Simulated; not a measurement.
Crystal: Re3Pt.

```
Pt Re
1.0
     2.78813    0.00000    0.00000
    -1.39406    2.41459    0.00000
     0.00000    0.00000    9.00389
Pt Re
1 3
Direct
  0.00000 0.00000 0.00000
  0.66667 0.33333 0.74590
  0.66667 0.33333 0.25410
  0.00000 0.00000 0.50000
```

The cell comes from a database or a generator and needn't be the stable form of this composition.

| Quantity | Value |
| --- | --- |
| Program | unnamed code |
| Task | single point |
| Functional | PBE |
| Potentials or basis | built-in PAW |
| Cutoff | 420 eV (not typed: the program's choice for these potentials) |
| k mesh | 11 × 11 × 3 |
| Occupations | fermi-dirac, width 0.05 eV |
| Spin | no spin polarisation |

On this cell: pressure -2.9 GPa; largest force 0.046 eV/Å; band gap on the k mesh none (metal or under the smearing width).

The same run follows on a disturbed copy (atoms moved at random, drawn with an rms of 0.05 Å):

```
CELL_PARAMETERS angstrom
2.78813 0.00000 0.00000
-1.39406 2.41459 0.00000
0.00000 0.00000 9.00389
ATOMIC_POSITIONS crystal
Pt 0.99505 0.00766 0.00553
Re 0.65334 0.32433 0.74613
Re 0.67068 0.33332 0.25966
Re 0.00609 0.99239 0.50072
```

**Question.** What does the disturbed cell give?

**Answer.** The energy (extrapolated to zero smearing) moves by +6.9 meV/atom; pressure -2.1 GPa; largest force 0.513 eV/Å; band gap on the k mesh none (metal or under the smearing width).

Forces on the atoms (eV/Å):
```
Pt   0.066 -0.123 -0.274
Re   0.136  0.109  0.483
Re  -0.065 -0.010 -0.506
Re  -0.137  0.023  0.298
```

Stress tensor (GPa, compression positive):
```
-2.13  0.04  0.14
 0.04 -2.05  0.32
 0.14  0.32 -2.18
```

Time and hardware: of two timed runs behind this (PBE single point; inputs of 4 atoms), the shorter took 3.1 s of wall time and the longer 19 s, on 2 threads of Intel Xeon Platinum 8259CL (Skylake/Cascade Lake). Launch command: `dft run input.yaml --threads 2 --pin off --max-ram 5120MiB --backend cpu --events-out ev --progress --plain --runs-dir out`. The hosts were shared, and the program was a development build.
